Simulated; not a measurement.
# Sr3Bi: structure types compared, part 2 of 3

Which of 3 starting structures gives the lowest energy for Sr3Bi? Each is relaxed alike.

DFT PBE, scalar-relativistic, plane waves, PAW.

## Step 8: Candidate C: anti-ReO3 type (Pm-3m, No. 221)

The structure is cubic, space group Pm-3m (No. 221). Conventional cell: a = 5.708 Å, b = 5.708 Å, c = 5.708 Å, α = 90.00°, β = 90.00°, γ = 90.00°. Around Sr (site symmetry 4/mmm) lie 2 Bi at 2.85 Å. Bi (site symmetry m-3m) has 6 Sr at 2.85 Å as nearest neighbours.

```cif
data_structure
_symmetry_space_group_name_H-M 'P 1'
_symmetry_Int_Tables_number 1
_cell_length_a 5.7077
_cell_length_b 5.7077
_cell_length_c 5.7077
_cell_angle_alpha 90.000
_cell_angle_beta 90.000
_cell_angle_gamma 90.000
_cell_volume 185.95
loop_
_atom_site_label
_atom_site_type_symbol
_atom_site_fract_x
_atom_site_fract_y
_atom_site_fract_z
_atom_site_occupancy
Sr1 Sr 0.50000 0.00000 0.00000 1
Sr2 Sr 0.00000 0.50000 0.00000 1
Sr3 Sr 0.00000 0.00000 0.50000 1
Bi1 Bi 0.00000 0.00000 0.00000 1
```

## Step 9: Quick check of gap, pressure and forces (candidate C)

input.yaml reads:

```yaml
crystal:
  lattice:
    - [5.7077290833, 0.0, 0.0]
    - [0.0, 5.7077290833, 0.0]
    - [0.0, 0.0, 5.7077290833]
  atoms:
    - { symbol: Sr, position: [0.5, 0.0, 0.0] }
    - { symbol: Sr, position: [0.0, 0.5, 0.0] }
    - { symbol: Sr, position: [0.0, 0.0, 0.5] }
    - { symbol: Bi, position: [0.0, 0.0, 0.0] }
basis:
  ecutwfc: 420
kpoints:
  mp_grid: { grid: [4, 4, 4] }
hamiltonian:
  xc: pbe
scf:
  occupations: { method: gaussian, width: 0.1 }
  lower_state_search: "off"
output:
  forces: true
  stress: true
  eigenvalues: true
```

Command:

```sh
$ dft run input.yaml --threads 1 --pin off --max-ram 2560MiB --backend cpu --events-out ev --progress --plain --runs-dir out
```

The program printed, shortened:

```text
[...]
SCF converged after 7 iterations
Free energy (F): -23027.269577 eV
[...]
E sigma→0 (E₀):  -23027.264106 eV
Entropy (-TS):   -0.010941 eV (-2.735 meV/atom)
Fermi energy:    6.549422 eV
[...]
--- Forces (eV/Å), atoms counted from 1 ---
  atom   1  Sr    -0.00000000     0.00000000     0.00000000
  atom   2  Sr    -0.00000000    -0.00000000    -0.00000000
  atom   3  Sr    -0.00000000     0.00000000    -0.00000000
  atom   4  Bi    -0.00000000     0.00000000    -0.00000000
[...]
--- Stress (GPa, compression-positive) ---
       12.697835       0.000000       0.000000
       -0.000000      12.697835       0.000000
        0.000000       0.000000      12.697835
  P = ⅓ Tr σ = 12.6978 GPa (126.978 kbar)
--- Band table (eV; the first three rows and the last of 10) ---
[...]
```

Wall time 4.2 s (1 thread of Arm Neoverse V1, shared host); peak memory 0.38 GiB.

The probe gives pressure 12.7 GPa, largest force 0.00 eV/Å, gap on this mesh none (metal). With stress or forces this large, a rough relaxation on a coarse mesh goes ahead of the careful one.

## Step 10: A loose first relaxation (candidate C)

input.yaml, as its differences from that of step 9:

```diff
@@ -23 +23,6 @@
   eigenvalues: true
+relax:
+  adjacent_minimum: "off"
+  f_tol: 0.04
+  max_steps: 70
+  cell: { stress_tol: 0.4 }
```

Command:

```sh
$ dft run input.yaml --threads 1 --pin off --max-ram 2560MiB --backend cpu --events-out ev --progress --plain --runs-dir out
```

The program printed:

```text
Warning: RAYON_NUM_THREADS=1 ignored (pool sized by the plan → 1); use --threads N
[... 9 set-up lines as earlier in the session ...]
Crystal: 4 atoms, lattice volume = 185.947 Å³
Basis set: ecut = 420 eV, 3695 PW (Γ), exchange–correlation on 80×80×80 points (8 copies of the dense FFT grid, shifted against one another)
Bands: 27, of which v1, the nominal top of the filled ones, is band 23 counted from 1 (22 counted from 0)
[... 1 set-up line as earlier in the session ...]
Space group: Pm-3m (ITA 221), of the structure as read, at distance tolerance 5.7e-5 Å
k-points: 10 of 64
[... 8 set-up lines as earlier in the session ...]
SCF iter   1: F=—  HF=-23027.269443 eV  |F-HF|=—  |Δ(HF+E_count)|=         —  Δρ=1.53e-3  dr2=9.11e-3  ethr=1.77e-3  ⟨swp⟩=11.7  Hψ=3685  notcnv=0
automatic band count: the SCF goes on with 31 bands, as 27 were too few: the levels above may hold too much charge
preconditioner: auto → Kerker (q_TF=auto, 2.154 Å⁻¹)  [metal: Δε(μ)=0.020 eV  Ē_g=3.678 eV  σ=0.100 eV  W_gap=0.11  n_scr=26 (ndim 8)  ℏωp=8.2 eV  f_vac=0.007  D(μ)=2.15/eV (n_scr^D=6)]
SCF iter   2: F=—  HF=-23027.269926 eV  |F-HF|=—  |Δ(HF+E_count)|=   4.83e-4  Δρ=9.10e-4  dr2=4.70e-3  ethr=2.02e-5  ⟨swp⟩=2.2  Hψ=570  notcnv=0  defer=1
SCF iter   3: F=—  HF=-23027.270032 eV  |F-HF|=—  |Δ(HF+E_count)|=   1.05e-4  Δρ=3.40e-4  dr2=1.29e-3  ethr=1.04e-5  ⟨swp⟩=2.0  Hψ=322  notcnv=0  defer=1
SCF iter   4: F=—  HF=-23027.269679 eV  |F-HF|=—  |Δ(HF+E_count)|=   3.53e-4  Δρ=1.54e-4  dr2=1.22e-4  ethr=2.87e-6  ⟨swp⟩=2.0  Hψ=324  notcnv=0  defer=1
SCF iter   5: F=—  HF=-23027.269682 eV  |F-HF|=—  |Δ(HF+E_count)|=   2.92e-6  Δρ=4.01e-5  dr2=4.75e-6  ethr=2.70e-7  ⟨swp⟩=2.1  Hψ=348  notcnv=0  defer=1
SCF iter   6: F=—  HF=-23027.269576 eV  |F-HF|=—  |Δ(HF+E_count)|=   1.05e-4  Δρ=1.37e-5  dr2=5.50e-7  ethr=1.06e-8  ⟨swp⟩=2.0  Hψ=496  notcnv=0  defer=1
SCF iter   7: F=-23027.269577 eV  HF=-23027.269577 eV  |F-HF|=1.76e-8  |Δ(HF+E_count)|=   2.32e-7  Δρ=4.48e-6  dr2=6.60e-8  ethr=2.22e-10  ⟨swp⟩=11.0  Hψ=1532  notcnv=0
SCF 1 converged in 7 iterations: F = -23027.269577 eV  dr2 = 6.60e-8
relax step   1: F+E_penalty+E_count = -23027.26957654 eV  Δ(F+E_penalty+E_count) = +0.000e0 eV  max|allowed force component| = 8.694e-30 eV/Å  Δτ_max = 0.0000 Å  P = +12.698 GPa  Ω = 185.947 Å³  (7 SCF iters, dr2 threshold 1.00e-7 eV, accepted)
Crystal: 4 atoms, lattice volume = 214.489 Å³
Basis set: ecut = 420 eV, 4169 PW (Γ), exchange–correlation on 80×80×80 points (8 copies of the dense FFT grid, shifted against one another)
Bands: 31, of which v1, the nominal top of the filled ones, is band 23 counted from 1 (22 counted from 0)
[... 1 set-up line as earlier in the session ...]
Initial wavefunctions: those handed on with the density
iter 1 solved again at ethr=1.34e-4 eV; its pass at ethr=3.10e-3 eV (dr2=6.03e-2 eV) is discarded
SCF iter   1: F=—  HF=-23028.908973 eV  |F-HF|=—  |Δ(HF+E_count)|=         —  Δρ=3.86e-3  dr2=6.01e-2  ethr=1.34e-4  ⟨swp⟩=1.3  Hψ=2028  notcnv=0
preconditioner: auto → Kerker (q_TF=auto, 2.103 Å⁻¹)  [metal: Δε(μ)=0.029 eV  Ē_g=3.529 eV  σ=0.100 eV  W_gap=0.16  n_scr=32 (ndim 8)  ℏωp=7.6 eV  f_vac=0.000  D(μ)=2.49/eV (n_scr^D=6)]
SCF iter   2: F=—  HF=-23028.898122 eV  |F-HF|=—  |Δ(HF+E_count)|=   1.09e-2  Δρ=2.39e-3  dr2=3.12e-2  ethr=1.33e-4  ⟨swp⟩=1.0  Hψ=310  notcnv=0
SCF iter   3: F=—  HF=-23028.889323 eV  |F-HF|=—  |Δ(HF+E_count)|=   8.80e-3  Δρ=7.03e-4  dr2=6.36e-3  ethr=6.93e-5  ⟨swp⟩=2.7  Hψ=458  notcnv=0
SCF iter   4: F=—  HF=-23028.887368 eV  |F-HF|=—  |Δ(HF+E_count)|=   1.95e-3  Δρ=3.35e-4  dr2=9.70e-4  ethr=1.41e-5  ⟨swp⟩=2.0  Hψ=339  notcnv=0
SCF iter   5: F=—  HF=-23028.887129 eV  |F-HF|=—  |Δ(HF+E_count)|=   2.39e-4  Δρ=1.33e-4  dr2=9.57e-5  ethr=2.16e-6  ⟨swp⟩=2.3  Hψ=507  notcnv=0
SCF iter   6: F=—  HF=-23028.887217 eV  |F-HF|=—  |Δ(HF+E_count)|=   8.75e-5  Δρ=4.46e-5  dr2=1.27e-5  ethr=2.13e-7  ⟨swp⟩=2.0  Hψ=456  notcnv=0
SCF iter   7: F=—  HF=-23028.887219 eV  |F-HF|=—  |Δ(HF+E_count)|=   1.66e-6  Δρ=1.64e-5  dr2=1.55e-6  ethr=2.83e-8  ⟨swp⟩=2.0  Hψ=349  notcnv=0
SCF iter   8: F=-23028.887219 eV  HF=-23028.887219 eV  |F-HF|=6.27e-8  |Δ(HF+E_count)|=   7.12e-7  Δρ=5.61e-6  dr2=1.81e-7  ethr=8.89e-10  ⟨swp⟩=8.4  Hψ=1383  notcnv=0
SCF 2 converged in 8 iterations: F = -23028.887219 eV  dr2 = 1.81e-7
relax step   2: F+E_penalty+E_count = -23028.88721940 eV  Δ(F+E_penalty+E_count) = -1.618e0 eV  max|allowed force component| = 4.404e-30 eV/Å  Δτ_max = 0.0000 Å  P = +6.132 GPa  Ω = 214.489 Å³  energy of the carried Pulay correction = -1.181e-3 eV  (8 SCF iters, dr2 threshold 4.00e-7 eV, accepted)
Crystal: 4 atoms, lattice volume = 246.335 Å³
Basis set: ecut = 420 eV, 4801 PW (Γ), exchange–correlation on 80×80×80 points (8 copies of the dense FFT grid, shifted against one another)
iter 1 solved again at ethr=1.10e-4 eV; its pass at ethr=3.10e-3 eV (dr2=4.96e-2 eV) is discarded
SCF iter   1: F=—  HF=-23029.683581 eV  |F-HF|=—  |Δ(HF+E_count)|=         —  Δρ=3.29e-3  dr2=4.96e-2  ethr=1.10e-4  ⟨swp⟩=1.1  Hψ=1994  notcnv=0
preconditioner: auto → Kerker (q_TF=auto, 2.055 Å⁻¹)  [metal: Δε(μ)=0.077 eV  Ē_g=3.391 eV  σ=0.100 eV  W_gap=0.38  n_scr=32 (ndim 8)  ℏωp=7.1 eV  f_vac=0.005  D(μ)=2.94/eV (n_scr^D=18)]
SCF iter   2: F=—  HF=-23029.674582 eV  |F-HF|=—  |Δ(HF+E_count)|=   9.00e-3  Δρ=2.03e-3  dr2=2.39e-2  ethr=1.10e-4  ⟨swp⟩=1.5  Hψ=315  notcnv=0
SCF iter   3: F=—  HF=-23029.668657 eV  |F-HF|=—  |Δ(HF+E_count)|=   5.92e-3  Δρ=5.91e-4  dr2=4.89e-3  ethr=5.32e-5  ⟨swp⟩=2.4  Hψ=424  notcnv=0
SCF iter   4: F=—  HF=-23029.667393 eV  |F-HF|=—  |Δ(HF+E_count)|=   1.26e-3  Δρ=2.62e-4  dr2=8.23e-4  ethr=1.09e-5  ⟨swp⟩=2.0  Hψ=334  notcnv=0
SCF iter   5: F=—  HF=-23029.667178 eV  |F-HF|=—  |Δ(HF+E_count)|=   2.15e-4  Δρ=1.06e-4  dr2=8.34e-5  ethr=1.83e-6  ⟨swp⟩=2.2  Hψ=400  notcnv=0
SCF iter   6: F=—  HF=-23029.667461 eV  |F-HF|=—  |Δ(HF+E_count)|=   2.83e-4  Δρ=3.68e-5  dr2=9.94e-6  ethr=1.85e-7  ⟨swp⟩=2.0  Hψ=408  notcnv=0
SCF iter   7: F=—  HF=-23029.667462 eV  |F-HF|=—  |Δ(HF+E_count)|=   1.82e-6  Δρ=1.45e-5  dr2=1.67e-6  ethr=2.21e-8  ⟨swp⟩=2.0  Hψ=480  notcnv=0
SCF iter   8: F=-23029.667463 eV  HF=-23029.667463 eV  |F-HF|=8.65e-8  |Δ(HF+E_count)|=   7.00e-7  Δρ=5.05e-6  dr2=2.10e-7  ethr=8.89e-10  ⟨swp⟩=8.7  Hψ=1377  notcnv=0
SCF 3 converged in 8 iterations: F = -23029.667463 eV  dr2 = 2.10e-7
relax step   3: F+E_penalty+E_count = -23029.66746312 eV  Δ(F+E_penalty+E_count) = -7.802e-1 eV  max|allowed force component| = 2.305e-30 eV/Å  Δτ_max = 0.0000 Å  P = +2.134 GPa  Ω = 246.335 Å³  energy of the carried Pulay correction = -2.316e-3 eV  (8 SCF iters, dr2 threshold 4.00e-7 eV, accepted)
Crystal: 4 atoms, lattice volume = 267.484 Å³
Basis set: ecut = 420 eV, 5185 PW (Γ), exchange–correlation on 80×80×80 points (8 copies of the dense FFT grid, shifted against one another)
iter 1 solved again at ethr=2.88e-5 eV; its pass at ethr=3.10e-3 eV (dr2=1.30e-2 eV) is discarded
SCF iter   1: F=—  HF=-23029.838724 eV  |F-HF|=—  |Δ(HF+E_count)|=         —  Δρ=1.80e-3  dr2=1.59e-2  ethr=2.88e-5  ⟨swp⟩=3.3  Hψ=2068  notcnv=0
preconditioner: auto → LDOS  [insulator: Δε(μ)=0.248 eV  Ē_g=3.280 eV  σ=0.100 eV  W_gap=0.54  n_scr=32 (ndim 8)  ℏωp=6.8 eV  f_vac=0.016  D(μ)=3.31/eV (n_scr^D=18)  ε∞_Penn≈5.3  β→1.0]
SCF iter   2: F=—  HF=-23029.835597 eV  |F-HF|=—  |Δ(HF+E_count)|=   3.13e-3  Δρ=1.04e-3  dr2=5.46e-3  ethr=2.88e-5  ⟨swp⟩=2.2  Hψ=511  notcnv=0
SCF iter   3: F=—  HF=-23029.833958 eV  |F-HF|=—  |Δ(HF+E_count)|=   1.64e-3  Δρ=3.05e-4  dr2=3.58e-4  ethr=1.21e-5  ⟨swp⟩=2.1  Hψ=502  notcnv=0
SCF iter   4: F=—  HF=-23029.834059 eV  |F-HF|=—  |Δ(HF+E_count)|=   1.01e-4  Δρ=6.44e-5  dr2=2.05e-5  ethr=7.95e-7  ⟨swp⟩=2.0  Hψ=506  notcnv=0
SCF iter   5: F=—  HF=-23029.834062 eV  |F-HF|=—  |Δ(HF+E_count)|=   3.03e-6  Δρ=1.76e-5  dr2=1.65e-6  ethr=4.55e-8  ⟨swp⟩=2.4  Hψ=485  notcnv=0
SCF iter   6: F=-23029.834063 eV  HF=-23029.834063 eV  |F-HF|=4.51e-8  |Δ(HF+E_count)|=   1.06e-6  Δρ=5.69e-6  dr2=1.14e-7  ethr=8.89e-10  ⟨swp⟩=9.0  Hψ=1548  notcnv=0
SCF 4 converged in 6 iterations: F = -23029.834063 eV  dr2 = 1.14e-7
relax step   4: F+E_penalty+E_count = -23029.83406309 eV  Δ(F+E_penalty+E_count) = -1.666e-1 eV  max|allowed force component| = 1.857e-30 eV/Å  Δτ_max = 0.0000 Å  P = +0.493 GPa  Ω = 267.484 Å³  energy of the carried Pulay correction = -2.984e-3 eV  (6 SCF iters, dr2 threshold 4.00e-7 eV, accepted)
Crystal: 4 atoms, lattice volume = 274.558 Å³
Basis set: ecut = 420 eV, 5377 PW (Γ), exchange–correlation on 80×80×80 points (8 copies of the dense FFT grid, shifted against one another)
iter 1 solved again at ethr=2.69e-6 eV; its pass at ethr=3.10e-3 eV (dr2=1.21e-3 eV) is discarded
SCF iter   1: F=—  HF=-23029.846043 eV  |F-HF|=—  |Δ(HF+E_count)|=         —  Δρ=5.49e-4  dr2=1.50e-3  ethr=2.69e-6  ⟨swp⟩=3.0  Hψ=2033  notcnv=0
preconditioner: auto → LDOS  [insulator: Δε(μ)=0.227 eV  Ē_g=3.234 eV  σ=0.100 eV  W_gap=0.54  n_scr=32 (ndim 8)  ℏωp=6.7 eV  f_vac=0.025  D(μ)=3.35/eV (n_scr^D=18)  ε∞_Penn≈5.3  β→1.0]
SCF iter   2: F=—  HF=-23029.845755 eV  |F-HF|=—  |Δ(HF+E_count)|=   2.87e-4  Δρ=3.13e-4  dr2=5.23e-4  ethr=2.69e-6  ⟨swp⟩=2.5  Hψ=515  notcnv=0
SCF iter   3: F=—  HF=-23029.845598 eV  |F-HF|=—  |Δ(HF+E_count)|=   1.57e-4  Δρ=8.87e-5  dr2=3.05e-5  ethr=1.16e-6  ⟨swp⟩=2.0  Hψ=501  notcnv=0
SCF iter   4: F=—  HF=-23029.845688 eV  |F-HF|=—  |Δ(HF+E_count)|=   9.03e-5  Δρ=2.07e-5  dr2=1.72e-6  ethr=6.79e-8  ⟨swp⟩=2.0  Hψ=506  notcnv=0
SCF iter   5: F=-23029.845689 eV  HF=-23029.845689 eV  |F-HF|=9.43e-8  |Δ(HF+E_count)|=   3.17e-7  Δρ=4.99e-6  dr2=1.33e-7  ethr=8.89e-10  ⟨swp⟩=8.1  Hψ=1529  notcnv=0
SCF 5 converged in 5 iterations: F = -23029.845689 eV  dr2 = 1.33e-7
relax step   5: F+E_penalty+E_count = -23029.84568867 eV  Δ(F+E_penalty+E_count) = -1.163e-2 eV  max|allowed force component| = 4.672e-30 eV/Å  Δτ_max = 0.0000 Å  P = +0.050 GPa  Ω = 274.558 Å³  energy of the carried Pulay correction = -3.194e-3 eV  (5 SCF iters, dr2 threshold 4.00e-7 eV, accepted)
Basis set: ecut = 420 eV, 5377 PW (Γ), exchange–correlation on 90×90×90 points (8 copies of the dense FFT grid, shifted against one another)
[... 1 set-up line as earlier in the session ...]
iter 1 solved again at ethr=1.51e-6 eV; its pass at ethr=3.10e-3 eV (dr2=6.78e-4 eV) is discarded
SCF iter   1: F=—  HF=-23029.861750 eV  |F-HF|=—  |Δ(HF+E_count)|=         —  Δρ=9.54e-4  dr2=1.77e-4  ethr=1.51e-6  ⟨swp⟩=3.5  Hψ=2921  notcnv=0
preconditioner: auto → LDOS  [insulator: Δε(μ)=0.222 eV  Ē_g=3.231 eV  σ=0.100 eV  W_gap=0.54  n_scr=32 (ndim 8)  ℏωp=6.7 eV  f_vac=0.027  D(μ)=3.34/eV (n_scr^D=18)  ε∞_Penn≈5.3  β→1.0]
SCF iter   2: F=—  HF=-23029.873349 eV  |F-HF|=—  |Δ(HF+E_count)|=   1.16e-2  Δρ=1.47e-4  dr2=6.04e-5  ethr=3.94e-7  ⟨swp⟩=2.0  Hψ=506  notcnv=0
SCF iter   3: F=—  HF=-23029.873262 eV  |F-HF|=—  |Δ(HF+E_count)|=   8.75e-5  Δρ=4.89e-5  dr2=2.47e-6  ethr=1.34e-7  ⟨swp⟩=2.0  Hψ=499  notcnv=0
SCF iter   4: F=—  HF=-23029.873182 eV  |F-HF|=—  |Δ(HF+E_count)|=   8.01e-5  Δρ=6.91e-6  dr2=8.14e-8  ethr=5.49e-9  ⟨swp⟩=2.0  Hψ=502  notcnv=0
SCF iter   5: F=—  HF=-23029.873182 eV  |F-HF|=—  |Δ(HF+E_count)|=   3.74e-7  Δρ=6.96e-7  dr2=4.23e-9  ethr=1.81e-10  ⟨swp⟩=2.0  Hψ=504  notcnv=0
SCF iter   6: F=-23029.873182 eV  HF=-23029.873182 eV  |F-HF|=4.73e-11  |Δ(HF+E_count)|=   1.03e-9  Δρ=2.91e-7  dr2=3.75e-10  ethr=5.69e-12  ⟨swp⟩=9.1  Hψ=1413  notcnv=0
SCF 6 converged in 6 iterations: F = -23029.873182 eV  dr2 = 3.75e-10
relax step   6: F+E_penalty+E_count = -23029.87318211 eV  Δ(F+E_penalty+E_count) = -2.749e-2 eV  max|allowed force component| = 5.976e-30 eV/Å  Δτ_max = 0.0000 Å  P = +0.250 GPa  Ω = 274.558 Å³  stress off target by 2.50e-1 GPa  SCF on the basis re-selected at this cell (its energy is not comparable with the rows above)  (6 SCF iters)
basis re-selected at this cell: Δ(F+E_penalty+E_count) = -2.749e-2 eV, ΔP = +0.199 GPa vs the last step (what re-selecting the basis moved, of the pressure what is left beyond the Pulay correction that the steps carried, after the strain that the cell walked since its last selection, with what the two solves' SCF thresholds leave and, on support functions, any second-order correction that the steps lacked; it is no measure of the basis error at this ecutwfc). The dense FFT grid was sized anew with the basis: this SCF ran on 45×45×45 points, the steps before it on 40×40×40, so part of this shift can come from that change (see relax.cell in the input reference). This SCF's stress stands 2.50e-1 GPa from its target on what of the cell is left free (relax.cell.stress_tol is 4.00e-1 GPa) and its largest allowed force component is 5.98e-30 eV/Å (relax.f_tol is 4.00e-2 eV/Å): within both
SCF converged after 6 iterations
Free energy (F): -23029.873182 eV
Harris-Foulkes:  -23029.873182 eV  (|F-HF|=4.73e-11)
Internal energy: -23029.856463 eV  (E = F + TS)
E sigma→0 (E₀):  -23029.864822 eV
Entropy (-TS):   -0.016719 eV (-4.180 meV/atom)
Fermi energy:    3.836777 eV
--- Per-component energies (eV) ---
  E_band       = -662.524158
  E_kinetic    = 1031.433378
  E_local      = -5531.304496  (includes V_loc(G=0)·N_el)
  E_nonlocal   = 1163.343631
  E_hartree    = 1852.350541
  E_xc         = -665.374622
  E_vxc        = -622.844006  (∫ρ·V_xc dr)
  E_paw        = -18747.396752  (= ΣΔE_a)
  E_vpaw       = -407.853503  (= ΣTr[D̂ρ^β])
  E_aug_tail   = -0.000445  (compensation charges beyond the density's cutoff)
  E_ewald      = -2132.907698
  E_smearing   = -0.016719  (= −TS)
  E_closure    = 0.000000  (closes the sum)
  Σ components = -23029.873182   (vs F -23029.873182, Δ=0.00e0)
--- Forces (eV/Å), atoms counted from 1 ---
  atom   1  Sr     0.00000000     0.00000000     0.00000000
  atom   2  Sr     0.00000000    -0.00000000     0.00000000
  atom   3  Sr    -0.00000000     0.00000000    -0.00000000
  atom   4  Bi    -0.00000000     0.00000000     0.00000000
  max |Σ_I F_I| component: 7.65e-30 eV/Å
--- Stress (GPa, compression-positive) ---
        0.249621      -0.000000       0.000000
       -0.000000       0.249621      -0.000000
        0.000000      -0.000000       0.249621
  P = ⅓ Tr σ = 0.2496 GPa (2.496 kbar)
--- Band table (eV; the first three rows and the last of 10) ---
  k-point 0: bands = ["-33.3921", "-33.3870", "-33.3870", "-18.7832", "-18.7832", "-18.7372", "-18.7372", "-18.7372", "-15.4230", "-15.4230", "-15.4230", "-15.4030", "-15.4030", "-15.4030", "-15.3116", "-15.3116", "-15.3116", "-7.2801", "1.7862", "1.9104", "1.9104", "1.9104", "3.8463", "3.8463", "4.2608", "4.2608", "4.2608", "6.4170", "6.4170", "6.4170", "6.5116"]
  k-point 1: bands = ["-33.3914", "-33.3876", "-33.3870", "-18.7917", "-18.7832", "-18.7375", "-18.7375", "-18.7372", "-15.4189", "-15.4189", "-15.4177", "-15.4039", "-15.4039", "-15.4032", "-15.3141", "-15.3141", "-15.3096", "-7.2039", "1.0796", "1.8367", "1.8367", "2.2489", "3.8436", "4.1266", "4.3363", "4.3434", "4.3434", "5.5432", "6.1879", "6.2651", "6.2651"]
  k-point 2: bands = ["-33.3904", "-33.3885", "-33.3870", "-18.8002", "-18.7832", "-18.7378", "-18.7378", "-18.7372", "-15.4136", "-15.4136", "-15.4126", "-15.4059", "-15.4059", "-15.4035", "-15.3167", "-15.3167", "-15.3074", "-7.1242", "0.6010", "1.7689", "1.7689", "2.6873", "3.3672", "4.4106", "4.4106", "4.4261", "4.6869", "5.3944", "5.4191", "5.9640", "6.3459"]
  k-point 9: bands = ["-33.3885", "-33.3885", "-33.3885", "-18.8084", "-18.8084", "-18.7384", "-18.7384", "-18.7384", "-15.4361", "-15.4295", "-15.4295", "-15.4295", "-15.3829", "-15.3829", "-15.3829", "-15.2410", "-15.2410", "-6.8088", "0.5337", "0.5337", "0.5337", "3.9039", "4.1095", "4.1095", "4.1095", "4.8955", "4.8955", "4.8955", "5.4899", "5.4899", "5.4899"]
--- Relaxed structure (5 steps of the walk, 5 accepted, 1 SCFs on fresh bases) ---
  F+E_penalty+E_count = -23029.87318211 eV   max|allowed force component| = 5.976e-30 eV/Å   (the final SCF, on the basis selected at the relaxed cell)
  cell:  # Å, volume = 274.5583 Å³
    - [6.499473715623391, 1.9339546524888492e-33, 2.5679065925163143e-34]
    - [-1.2037062152420235e-34, 6.499473715623391, 1.925929944387236e-34]
    - [1.0271626370065259e-33, 0.0, 6.499473715623391]
  atoms:
    - { symbol: Sr, position: [0.5, 1.9008702618175695e-47, -2.635346004150905e-48] }
    - { symbol: Sr, position: [6.065705871318733e-47, 0.5, 8.232115307083963e-48] }
    - { symbol: Sr, position: [5.890773421043199e-47, -3.4784427771652383e-47, 0.5] }
    - { symbol: Bi, position: [-1.2067659031635855e-47, -7.212624023875079e-48, -1.6782837063864446e-48] }
```

Run time: 25 s. Hardware: 1 thread of Arm Neoverse V1, shared host; peak memory 0.46 GiB.

The steps of the relaxation:

```
step  E - E(step 1) (eV/cell)  largest force component (eV/Å)  pressure (GPa)  volume (Å³)
   1                   0.0000                          0.0000           12.70       185.95
   2                  -1.6176                          0.0000            6.13       214.49
   3                  -2.3979                          0.0000            2.13       246.33
   4                  -2.5645                          0.0000            0.49       267.48
   5                  -2.5761                          0.0000            0.05       274.56
   6                  -2.6036                          0.0000            0.25       274.56
```

Step 1 is the start. Step 6 repeats the geometry before it on a plane-wave basis chosen anew for that cell, so its energy need not be comparable with the rows above.

|  | before | after | change |
| --- | --- | --- | --- |
| a (Å) | 5.708 | 6.499 | +13.9 % |
| b (Å) | 5.708 | 6.499 | +13.9 % |
| c (Å) | 5.708 | 6.499 | +13.9 % |
| volume (Å³/atom) | 46.49 | 68.64 | +47.7 % |
| shortest distance (Å) | 2.854 | 3.250 | +13.9 % |
| space group (0.01 Å) | Pm-3m | Pm-3m | same |

Forces and stress were held to the start's 48 operations: a distortion of lower symmetry was not tested.

(Continued in part 3 of 3.)
